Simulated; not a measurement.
# SnGeSe2: from a guess to a relaxed structure, part 2 of 4

Aim: relax a trial structure of SnGeSe2 and see where it ends.

DFT PBE, scalar-relativistic, plane waves, PAW. Earlier steps stand in the parts before.

## (3) A loose first relaxation

Contents of input.yaml:

```yaml
crystal:
  lattice:
    - [3.49908095, 0.0, 0.0]
    - [-1.74954047, 3.03029299, 0.0]
    - [0.0, 0.0, 9.5057369]
  atoms:
    - { symbol: Sn, position: [0.66666667, 0.33333333, 0.5] }
    - { symbol: Ge, position: [0.33333333, 0.66666667, 0.0] }
    - { symbol: Se, position: [0.33333333, 0.66666667, 0.67707682] }
    - { symbol: Se, position: [0.33333333, 0.66666667, 0.32292318] }
basis:
  ecutwfc: 420
kpoints:
  mp_grid: { grid: [6, 6, 2] }
hamiltonian:
  xc: pbe
scf:
  occupations: { method: gaussian, width: 0.1 }
  lower_state_search: "off"
output:
  forces: true
  stress: true
  eigenvalues: true
relax:
  adjacent_minimum: "off"
  f_tol: 0.04
  max_steps: 70
  cell: { stress_tol: 0.4 }
```

Run with:

```sh
> dft run input.yaml --threads 1 --pin off --max-ram 2560MiB --backend cpu --events-out ev --progress --plain --runs-dir out
```

The program printed:

```text
Warning: RAYON_NUM_THREADS=1 ignored (pool sized by the plan → 1); use --threads N
Engine: dft, x86_64-unknown-linux-gnu
Pseudopotentials: kind: paw
Pseudopotential: Sn, paw, valence charge 14, recommended cutoff 420 eV (normal), Sn.paw
Pseudopotential: Ge, paw, valence charge 14, recommended cutoff 420 eV (normal), Ge.paw
Pseudopotential: Se, paw, valence charge 16, recommended cutoff 420 eV (normal), Se.paw
Functional definition: PBE
  parameter kappa = 0.804
  parameter beta = 0.06672455060314922
  exchange = pbe_x(kappa = kappa, mu = beta*pi^2/3)
  correlation = pbe_c(beta = beta)
Crystal: 4 atoms, lattice volume = 100.792 Å³
Basis set: ecut = 420 eV, 1957 PW (Γ), exchange–correlation on 48×48×128 points (8 copies of the dense FFT grid, shifted against one another)
Bands: 36, of which v1, the nominal top of the filled ones, is band 30 counted from 1 (29 counted from 0)
Symmetry: 12 space group operations
Space group: P-6m2 (ITA 187), of the structure as read, at distance tolerance 4.7e-5 Å
k-points: 14 of 72 (time reversal used)
Non-local potential: Sn, projectors of the file, l = 0: 2, l = 1: 2, l = 2: 2, l = 3: 2
Non-local potential: Ge, projectors of the file, l = 0: 2, l = 1: 2, l = 2: 3, l = 3: 1
Non-local potential: Se, projectors of the file, l = 0: 2, l = 1: 2, l = 2: 3, l = 3: 1
PAW form: soft (Blöchl's): semilocal exchange-correlation on the pseudo side does not see the compensation charge
PAW one-centre angular grid: Sn, 590 points (default); XC on 64 Gauss nodes
PAW one-centre angular grid: Ge, 590 points (default); XC on 64 Gauss nodes
PAW one-centre angular grid: Se, 590 points (default); XC on 64 Gauss nodes
Initial density: superposition of atomic densities (neutral atoms: chi_scale 0, normalization atom), corrected by the library's trained network
Initial wavefunctions: pseudopotential atomic-orbital guess
Functional: x = pbe(κ = 0.804, μ = 0.2195149727645171), c = pbe(β = 0.06672455060314922)
SCF iter   1: F=—  HF=-21256.058873 eV  |F-HF|=—  |Δ(HF+E_count)|=         —  Δρ=5.50e-3  dr2=2.57e-1  ethr=1.77e-3  ⟨swp⟩=6.3  Hψ=2023  notcnv=0
preconditioner: auto → LDOS  [metal: Δε(μ)=0.069 eV  Ē_g=9.106 eV  σ=0.100 eV  W_gap=0.37  n_scr=36 (ndim 8)  ℏωp=16.5 eV  f_vac=0.051  D(μ)=2.58/eV (n_scr^D=12)  β→1.0]
SCF iter   2: F=—  HF=-21256.056319 eV  |F-HF|=—  |Δ(HF+E_count)|=   2.55e-3  Δρ=5.91e-3  dr2=2.94e-1  ethr=4.29e-4  ⟨swp⟩=2.1  Hψ=719  notcnv=0  defer=21
SCF iter   3: F=—  HF=-21256.021000 eV  |F-HF|=—  |Δ(HF+E_count)|=   3.53e-2  Δρ=7.94e-4  dr2=1.86e-3  ethr=4.29e-4  ⟨swp⟩=2.0  Hψ=569  notcnv=0  defer=18
SCF iter   4: F=—  HF=-21256.021090 eV  |F-HF|=—  |Δ(HF+E_count)|=   9.01e-5  Δρ=4.02e-4  dr2=2.59e-4  ethr=3.11e-6  ⟨swp⟩=2.0  Hψ=839  notcnv=0  defer=14
SCF iter   5: F=—  HF=-21256.020984 eV  |F-HF|=—  |Δ(HF+E_count)|=   1.06e-4  Δρ=8.68e-5  dr2=7.43e-6  ethr=4.32e-7  ⟨swp⟩=2.0  Hψ=758  notcnv=0  defer=14
SCF iter   6: F=—  HF=-21256.021000 eV  |F-HF|=—  |Δ(HF+E_count)|=   1.62e-5  Δρ=3.31e-5  dr2=1.76e-6  ethr=1.24e-8  ⟨swp⟩=2.0  Hψ=770  notcnv=0  defer=12
SCF iter   7: F=—  HF=-21256.021001 eV  |F-HF|=—  |Δ(HF+E_count)|=   6.71e-7  Δρ=1.28e-5  dr2=2.65e-7  ethr=2.93e-9  ⟨swp⟩=2.0  Hψ=766  notcnv=0  defer=12
SCF iter   8: F=-21256.021001 eV  HF=-21256.021001 eV  |F-HF|=8.51e-10  |Δ(HF+E_count)|=   7.49e-8  Δρ=4.74e-6  dr2=2.82e-8  ethr=1.67e-10  ⟨swp⟩=9.3  Hψ=1994  notcnv=0
SCF 1 converged in 8 iterations: F = -21256.021001 eV  dr2 = 2.82e-8
relax step   1: F+E_penalty+E_count = -21256.02100064 eV  Δ(F+E_penalty+E_count) = +0.000e0 eV  max|allowed force component| = 1.954e0 eV/Å  Δτ_max = 0.0000 Å  P = +9.288 GPa  Ω = 100.792 Å³  (8 SCF iters, dr2 threshold 1.00e-7 eV, accepted)
Crystal: 4 atoms, lattice volume = 111.546 Å³
Basis set: ecut = 420 eV, 2191 PW (Γ), exchange–correlation on 48×48×128 points (8 copies of the dense FFT grid, shifted against one another)
Initial density: handed on by an earlier stage of this run
Initial wavefunctions: those handed on with the density
iter 1 solved again at ethr=2.34e-3 eV; its pass at ethr=3.10e-3 eV (dr2=1.40e0 eV) is discarded
SCF iter   1: F=—  HF=-21256.796837 eV  |F-HF|=—  |Δ(HF+E_count)|=         —  Δρ=1.42e-2  dr2=1.41e0  ethr=2.34e-3  ⟨swp⟩=1.0  Hψ=2969  notcnv=0
preconditioner: auto → LDOS  [metal: Δε(μ)=0.032 eV  Ē_g=8.394 eV  σ=0.100 eV  W_gap=0.18  n_scr=36 (ndim 8)  ℏωp=15.7 eV  f_vac=0.045  D(μ)=2.45/eV (n_scr^D=12)  β→1.0]
SCF iter   2: F=—  HF=-21256.689896 eV  |F-HF|=—  |Δ(HF+E_count)|=   1.07e-1  Δρ=4.84e-3  dr2=6.92e-2  ethr=2.34e-3  ⟨swp⟩=2.9  Hψ=665  notcnv=0
SCF iter   3: F=—  HF=-21256.676135 eV  |F-HF|=—  |Δ(HF+E_count)|=   1.38e-2  Δρ=2.77e-3  dr2=1.38e-2  ethr=1.15e-4  ⟨swp⟩=2.1  Hψ=1095  notcnv=0  defer=19
SCF iter   4: F=—  HF=-21256.670835 eV  |F-HF|=—  |Δ(HF+E_count)|=   5.30e-3  Δρ=7.36e-4  dr2=1.21e-3  ethr=2.31e-5  ⟨swp⟩=2.0  Hψ=945  notcnv=0  defer=19
SCF iter   5: F=—  HF=-21256.670751 eV  |F-HF|=—  |Δ(HF+E_count)|=   8.43e-5  Δρ=2.15e-4  dr2=1.67e-4  ethr=2.02e-6  ⟨swp⟩=2.9  Hψ=776  notcnv=0  defer=19
SCF iter   6: F=—  HF=-21256.670753 eV  |F-HF|=—  |Δ(HF+E_count)|=   2.65e-6  Δρ=7.99e-5  dr2=5.42e-6  ethr=2.78e-7  ⟨swp⟩=2.0  Hψ=903  notcnv=0  defer=19
SCF iter   7: F=—  HF=-21256.670751 eV  |F-HF|=—  |Δ(HF+E_count)|=   2.52e-6  Δρ=3.50e-5  dr2=1.26e-6  ethr=9.03e-9  ⟨swp⟩=2.0  Hψ=904  notcnv=0  defer=19
SCF iter   8: F=-21256.670750 eV  HF=-21256.670750 eV  |F-HF|=1.61e-8  |Δ(HF+E_count)|=   4.66e-7  Δρ=9.35e-6  dr2=1.63e-7  ethr=6.67e-10  ⟨swp⟩=9.4  Hψ=2403  notcnv=0
SCF 2 converged in 8 iterations: F = -21256.670750 eV  dr2 = 1.63e-7
relax step   2: F+E_penalty+E_count = -21256.67075019 eV  Δ(F+E_penalty+E_count) = -6.497e-1 eV  max|allowed force component| = 1.014e-1 eV/Å  Δτ_max = 0.1752 Å  P = -0.946 GPa  Ω = 111.546 Å³  energy of the carried Pulay correction = -2.575e-3 eV  (8 SCF iters, dr2 threshold 4.00e-7 eV, accepted)
Crystal: 4 atoms, lattice volume = 109.279 Å³
Basis set: ecut = 420 eV, 2155 PW (Γ), exchange–correlation on 48×48×128 points (8 copies of the dense FFT grid, shifted against one another)
iter 1 solved again at ethr=3.21e-5 eV; its pass at ethr=3.10e-3 eV (dr2=1.92e-2 eV) is discarded
SCF iter   1: F=—  HF=-21256.844624 eV  |F-HF|=—  |Δ(HF+E_count)|=         —  Δρ=3.46e-3  dr2=1.94e-2  ethr=3.21e-5  ⟨swp⟩=1.9  Hψ=3019  notcnv=0
preconditioner: auto → LDOS  [metal: Δε(μ)=0.054 eV  Ē_g=8.519 eV  σ=0.100 eV  W_gap=0.29  n_scr=36 (ndim 8)  ℏωp=15.9 eV  f_vac=0.028  D(μ)=4.09/eV (n_scr^D=36)  β→1.0]
SCF iter   2: F=—  HF=-21256.840037 eV  |F-HF|=—  |Δ(HF+E_count)|=   4.59e-3  Δρ=1.17e-3  dr2=3.37e-3  ethr=3.21e-5  ⟨swp⟩=2.6  Hψ=874  notcnv=0
SCF iter   3: F=—  HF=-21256.839894 eV  |F-HF|=—  |Δ(HF+E_count)|=   1.43e-4  Δρ=7.25e-4  dr2=6.14e-4  ethr=5.61e-6  ⟨swp⟩=2.0  Hψ=806  notcnv=0
SCF iter   4: F=—  HF=-21256.839699 eV  |F-HF|=—  |Δ(HF+E_count)|=   1.95e-4  Δρ=2.50e-4  dr2=9.87e-5  ethr=1.02e-6  ⟨swp⟩=2.0  Hψ=926  notcnv=0
SCF iter   5: F=—  HF=-21256.839681 eV  |F-HF|=—  |Δ(HF+E_count)|=   1.82e-5  Δρ=9.50e-5  dr2=2.99e-5  ethr=1.65e-7  ⟨swp⟩=2.0  Hψ=924  notcnv=0
SCF iter   6: F=—  HF=-21256.839673 eV  |F-HF|=—  |Δ(HF+E_count)|=   7.57e-6  Δρ=3.09e-5  dr2=1.32e-6  ethr=4.98e-8  ⟨swp⟩=2.0  Hψ=784  notcnv=0
SCF iter   7: F=-21256.839673 eV  HF=-21256.839673 eV  |F-HF|=2.12e-7  |Δ(HF+E_count)|=   1.76e-8  Δρ=1.14e-5  dr2=2.38e-7  ethr=6.67e-10  ⟨swp⟩=7.1  Hψ=2507  notcnv=0
SCF 3 converged in 7 iterations: F = -21256.839673 eV  dr2 = 2.38e-7
relax step   3: F+E_penalty+E_count = -21256.83967296 eV  Δ(F+E_penalty+E_count) = -1.689e-1 eV  max|allowed force component| = 9.368e-2 eV/Å  Δτ_max = 0.0515 Å  P = +0.670 GPa  Ω = 109.279 Å³  energy of the carried Pulay correction = -2.054e-3 eV  (7 SCF iters, dr2 threshold 4.00e-7 eV, accepted)
[... from here on, the SCF cycles and remarks between the steps are left out ...]
relax step   4: F+E_penalty+E_count = -21256.83014855 eV  Δ(F+E_penalty+E_count) = +9.524e-3 eV  max|allowed force component| = 5.757e-1 eV/Å  Δτ_max = 0.0736 Å  P = +0.816 GPa  Ω = 115.031 Å³  energy of the carried Pulay correction = -3.355e-3 eV  (7 SCF iters, dr2 threshold 4.00e-7 eV, rejected (line search))
relax step   5: F+E_penalty+E_count = -21256.88030926 eV  Δ(F+E_penalty+E_count) = -4.064e-2 eV  max|allowed force component| = 6.349e-4 eV/Å  Δτ_max = 0.0144 Å  P = +0.316 GPa  Ω = 112.329 Å³  energy of the carried Pulay correction = -2.753e-3 eV  (9 SCF iters, accepted)
relax step   6: F+E_penalty+E_count = -21256.88319722 eV  Δ(F+E_penalty+E_count) = -2.888e-3 eV  max|allowed force component| = 4.897e-2 eV/Å  Δτ_max = 0.0021 Å  P = +0.011 GPa  Ω = 113.837 Å³  energy of the carried Pulay correction = -3.091e-3 eV  (5 SCF iters, dr2 threshold 4.00e-7 eV, accepted)
relax step   7: F+E_penalty+E_count = -21256.88412455 eV  Δ(F+E_penalty+E_count) = -9.273e-4 eV  max|allowed force component| = 1.789e-2 eV/Å  Δτ_max = 0.0140 Å  P = -0.174 GPa  Ω = 114.277 Å³  energy of the carried Pulay correction = -3.188e-3 eV  (6 SCF iters, dr2 threshold 1.50e-7 eV, accepted)
relax step   8: F+E_penalty+E_count = -21256.89222855 eV  Δ(F+E_penalty+E_count) = -8.104e-3 eV  max|allowed force component| = 7.123e-2 eV/Å  Δτ_max = 0.0460 Å  P = -0.273 GPa  Ω = 114.929 Å³  energy of the carried Pulay correction = -3.333e-3 eV  (7 SCF iters, dr2 threshold 4.00e-7 eV, accepted)
relax step   9: F+E_penalty+E_count = -21256.85486989 eV  Δ(F+E_penalty+E_count) = +3.736e-2 eV  max|allowed force component| = 5.323e-1 eV/Å  Δτ_max = 0.1422 Å  P = +0.164 GPa  Ω = 117.312 Å³  energy of the carried Pulay correction = -3.852e-3 eV  (7 SCF iters, dr2 threshold 4.00e-7 eV, rejected (line search))
relax step  10: F+E_penalty+E_count = -21256.90355839 eV  Δ(F+E_penalty+E_count) = -1.133e-2 eV  max|allowed force component| = 1.646e-1 eV/Å  Δτ_max = 0.0241 Å  P = -0.163 GPa  Ω = 115.320 Å³  energy of the carried Pulay correction = -3.419e-3 eV  (9 SCF iters, accepted)
relax step  11: F+E_penalty+E_count = -21256.88675503 eV  Δ(F+E_penalty+E_count) = +1.680e-2 eV  max|allowed force component| = 3.101e-1 eV/Å  Δτ_max = 0.0810 Å  P = +0.780 GPa  Ω = 114.833 Å³  energy of the carried Pulay correction = -3.311e-3 eV  (7 SCF iters, dr2 threshold 4.00e-7 eV, rejected (line search))
relax step  12: F+E_penalty+E_count = -21256.91433094 eV  Δ(F+E_penalty+E_count) = -1.077e-2 eV  max|allowed force component| = 4.595e-2 eV/Å  Δτ_max = 0.0279 Å  P = -0.015 GPa  Ω = 115.674 Å³  energy of the carried Pulay correction = -3.496e-3 eV  (8 SCF iters, accepted)
relax step  13: F+E_penalty+E_count = -21256.91452354 eV  Δ(F+E_penalty+E_count) = -1.926e-4 eV  max|allowed force component| = 1.342e-2 eV/Å  Δτ_max = 0.0081 Å  P = +0.030 GPa  Ω = 115.599 Å³  energy of the carried Pulay correction = -3.480e-3 eV  (5 SCF iters, dr2 threshold 1.32e-7 eV, accepted)
Basis set: ecut = 420 eV, 2285 PW (Γ), exchange–correlation on 54×54×120 points (8 copies of the dense FFT grid, shifted against one another)
Initial wavefunctions: pseudopotential atomic-orbital guess (no wavefunctions were taken with the density)
iter 1 solved again at ethr=1.40e-6 eV; its pass at ethr=3.10e-3 eV (dr2=8.40e-4 eV) is discarded
SCF iter   1: F=—  HF=-21256.843029 eV  |F-HF|=—  |Δ(HF+E_count)|=         —  Δρ=2.40e-3  dr2=8.87e-4  ethr=1.40e-6  ⟨swp⟩=2.1  Hψ=3018  notcnv=0
preconditioner: auto → LDOS  [insulator: Δε(μ)=0.122 eV  Ē_g=8.488 eV  σ=0.100 eV  W_gap=0.57  n_scr=36 (ndim 8)  ℏωp=15.4 eV  f_vac=0.039  D(μ)=1.66/eV (n_scr^D=4)  ε∞_Penn≈4.3  β→1.0]
SCF iter   2: F=—  HF=-21256.924272 eV  |F-HF|=—  |Δ(HF+E_count)|=   8.12e-2  Δρ=3.72e-4  dr2=9.04e-4  ethr=1.40e-6  ⟨swp⟩=2.2  Hψ=816  notcnv=0
SCF iter   3: F=—  HF=-21256.923308 eV  |F-HF|=—  |Δ(HF+E_count)|=   9.64e-4  Δρ=2.75e-4  dr2=1.04e-4  ethr=1.40e-6  ⟨swp⟩=2.0  Hψ=782  notcnv=0
SCF iter   4: F=—  HF=-21256.923958 eV  |F-HF|=—  |Δ(HF+E_count)|=   6.50e-4  Δρ=1.18e-4  dr2=3.31e-5  ethr=1.73e-7  ⟨swp⟩=2.0  Hψ=721  notcnv=0
SCF iter   5: F=—  HF=-21256.924084 eV  |F-HF|=—  |Δ(HF+E_count)|=   1.26e-4  Δρ=1.52e-5  dr2=3.17e-7  ethr=5.51e-8  ⟨swp⟩=2.0  Hψ=784  notcnv=0
SCF iter   6: F=—  HF=-21256.924088 eV  |F-HF|=—  |Δ(HF+E_count)|=   3.82e-6  Δρ=4.94e-6  dr2=4.33e-8  ethr=5.29e-10  ⟨swp⟩=2.0  Hψ=926  notcnv=0
SCF iter   7: F=—  HF=-21256.924088 eV  |F-HF|=—  |Δ(HF+E_count)|=   3.86e-8  Δρ=2.09e-6  dr2=7.84e-9  ethr=7.21e-11  ⟨swp⟩=2.0  Hψ=925  notcnv=0
SCF iter   8: F=-21256.924088 eV  HF=-21256.924088 eV  |F-HF|=3.57e-10  |Δ(HF+E_count)|=   7.90e-9  Δρ=7.31e-7  dr2=1.46e-9  ethr=4.27e-12  ⟨swp⟩=4.4  Hψ=1558  notcnv=0
SCF 14 converged in 8 iterations: F = -21256.924088 eV  dr2 = 1.46e-9
relax step  14: F+E_penalty+E_count = -21256.92408805 eV  Δ(F+E_penalty+E_count) = -9.565e-3 eV  max|allowed force component| = 1.457e-2 eV/Å  Δτ_max = 0.0000 Å  P = +0.165 GPa  Ω = 115.599 Å³  stress off target by 1.77e-1 GPa  SCF on the basis re-selected at this cell (its energy is not comparable with the rows above)  (8 SCF iters)
basis re-selected at this cell: Δ(F+E_penalty+E_count) = -9.565e-3 eV, ΔP = +0.135 GPa vs the last step (what re-selecting the basis moved, of the pressure what is left beyond the Pulay correction that the steps carried, after the strain that the cell walked since its last selection, with what the two solves' SCF thresholds leave and, on support functions, any second-order correction that the steps lacked; it is no measure of the basis error at this ecutwfc). The dense FFT grid was sized anew with the basis: this SCF ran on 27×27×60 points, the steps before it on 24×24×64, so part of this shift can come from that change (see relax.cell in the input reference). This SCF's stress stands 1.77e-1 GPa from its target on what of the cell is left free (relax.cell.stress_tol is 4.00e-1 GPa) and its largest allowed force component is 1.46e-2 eV/Å (relax.f_tol is 4.00e-2 eV/Å): within both
SCF converged after 8 iterations
Free energy (F): -21256.924088 eV
Harris-Foulkes:  -21256.924088 eV  (|F-HF|=3.57e-10)
Internal energy: -21256.916418 eV  (E = F + TS)
E sigma→0 (E₀):  -21256.920253 eV
Entropy (-TS):   -0.007670 eV (-1.918 meV/atom)
Fermi energy:    6.931570 eV
--- Per-component energies (eV) ---
  E_band       = -1106.047792
  E_kinetic    = 529.198731
  E_local      = -8913.552702  (includes V_loc(G=0)·N_el)
  E_nonlocal   = -809.185315
  E_hartree    = 4330.444681
  E_xc         = -664.593855
  E_vxc        = -353.832008  (∫ρ·V_xc dr)
  E_paw        = -9972.674494  (= ΣΔE_a)
  E_vpaw       = -219.565412  (= ΣTr[D̂ρ^β])
  E_aug_tail   = -0.000881  (compensation charges beyond the density's cutoff)
  E_ewald      = -5756.552583
  E_smearing   = -0.007670  (= −TS)
  E_closure    = 0.000000  (closes the sum)
  Σ components = -21256.924088   (vs F -21256.924088, Δ=0.00e0)
--- Forces (eV/Å), atoms counted from 1 ---
  atom   1  Sn     0.00000000     0.00000000    -0.00000000
  atom   2  Ge    -0.00000000     0.00000000    -0.00000000
  atom   3  Se     0.00000000     0.00000000    -0.01457480
  atom   4  Se     0.00000000     0.00000000     0.01457480
  max |Σ_I F_I| component: 6.94e-17 eV/Å
--- Stress (GPa, compression-positive) ---
        0.158076      -0.000000      -0.000000
       -0.000000       0.158076       0.000000
       -0.000000       0.000000       0.177456
  P = ⅓ Tr σ = 0.1645 GPa (1.645 kbar)
--- Band table (eV; the first three rows and the last of 14) ---
  k-point 0: bands = ["-40.6324", "-40.6318", "-40.5931", "-40.5931", "-40.5930", "-40.5930", "-40.4878", "-40.4878", "-40.4878", "-40.4878", "-18.0031", "-18.0031", "-17.9971", "-17.9721", "-17.9721", "-14.5733", "-14.5733", "-14.5162", "-14.5130", "-14.5130", "-6.8237", "-6.0581", "-2.2304", "1.2495", "2.7841", "5.6929", "5.6929", "6.3756", "6.3756", "7.6262", "9.5482", "9.6826", "9.6826", "10.9358", "10.9358", "11.7085"]
  k-point 1: bands = ["-40.6323", "-40.6319", "-40.5932", "-40.5932", "-40.5930", "-40.5930", "-40.4878", "-40.4878", "-40.4878", "-40.4878", "-18.0031", "-18.0031", "-17.9971", "-17.9721", "-17.9721", "-14.5733", "-14.5733", "-14.5162", "-14.5130", "-14.5130", "-6.7155", "-6.2458", "-1.3376", "-0.5996", "5.2658", "5.8324", "5.8324", "5.8526", "6.1636", "6.1636", "10.1524", "10.1524", "10.1551", "10.5744", "10.5744", "10.9659"]
  k-point 2: bands = ["-40.6324", "-40.6318", "-40.5932", "-40.5932", "-40.5931", "-40.5930", "-40.4878", "-40.4878", "-40.4877", "-40.4877", "-18.0031", "-18.0018", "-17.9964", "-17.9726", "-17.9722", "-14.5753", "-14.5644", "-14.5202", "-14.5143", "-14.5112", "-6.6457", "-5.9243", "-2.0125", "1.1394", "2.9347", "4.7235", "5.2178", "5.3511", "6.2059", "7.1532", "9.0044", "9.3310", "10.2610", "10.4738", "11.2782", "12.8023"]
  k-point 13: bands = ["-40.6321", "-40.6317", "-40.5932", "-40.5932", "-40.5931", "-40.5931", "-40.4876", "-40.4876", "-40.4876", "-40.4876", "-18.0002", "-18.0002", "-17.9941", "-17.9735", "-17.9735", "-14.5634", "-14.5520", "-14.5378", "-14.5258", "-14.4947", "-5.7467", "-5.5641", "-0.2688", "-0.0563", "2.0888", "2.8503", "3.1833", "4.0049", "6.6858", "6.7104", "7.1521", "7.1710", "8.4727", "9.2850", "12.1377", "14.2208"]
--- Relaxed structure (13 steps of the walk, 10 accepted, 1 SCFs on fresh bases) ---
  F+E_penalty+E_count = -21256.92408805 eV   max|allowed force component| = 1.457e-2 eV/Å   (the final SCF, on the basis selected at the relaxed cell)
  cell:  # Å, volume = 115.5990 Å³
    - [3.9184853969706266, -3.2327612126973067e-9, 2.2271168768667114e-18]
    - [-1.95924269568566, 3.393507899751294, -1.1135584368421393e-18]
    - [6.050270739269534e-18, 1.966926566008818e-33, 8.693342726937777]
  atoms:
    - { symbol: Sn, position: [0.6666666666666665, 0.33333333333333326, 0.49999999999999994] }
    - { symbol: Ge, position: [0.3333333333333333, 0.6666666666666665, -2.737384004353424e-19] }
    - { symbol: Se, position: [0.3333333333333333, 0.6666666666666665, 0.7118141936457113] }
    - { symbol: Se, position: [0.3333333333333333, 0.6666666666666665, 0.28818580635428864] }
```

Run time: 3.2 min. Hardware: 1 thread of Intel Xeon at 2.50GHz (Skylake/Cascade Lake), shared host; peak memory 0.41 GiB.

Relaxation path:

```csv
step,energy from step 1 (eV/cell),largest force component (eV/Å),pressure (GPa),volume (Å³)
1,0.0000,1.9537,9.29,100.79
2,-0.6497,0.1014,-0.95,111.55
3,-0.8187,0.0937,0.67,109.28
4,-0.8091,0.5757,0.82,115.03
5,-0.8593,0.0006,0.32,112.33
6,-0.8622,0.0490,0.01,113.84
7,-0.8631,0.0179,-0.17,114.28
8,-0.8712,0.0712,-0.27,114.93
9,-0.8339,0.5323,0.16,117.31
10,-0.8826,0.1646,-0.16,115.32
11,-0.8658,0.3101,0.78,114.83
12,-0.8933,0.0459,-0.02,115.67
13,-0.8935,0.0134,0.03,115.60
14,-0.9031,0.0146,0.16,115.60
```

Step 1 is the start. Step 14 repeats the geometry before it on a plane-wave basis chosen anew for that cell, so its energy need not be comparable with the rows above. Steps 4, 9, 11 were tried and not accepted.

|  | before | after | change |
| --- | --- | --- | --- |
| a (Å) | 3.499 | 3.918 | +12.0 % |
| b (Å) | 3.499 | 3.918 | +12.0 % |
| c (Å) | 9.506 | 8.693 | -8.5 % |
| volume (Å³/atom) | 25.20 | 28.90 | +14.7 % |
| shortest distance (Å) | 2.630 | 2.505 | -4.7 % |
| space group (0.01 Å) | P-6m2 | P-6m2 | same |

The run keeps the 12 symmetry operations of the start, so it could not have lowered the symmetry.

[end of part 2 of 4]
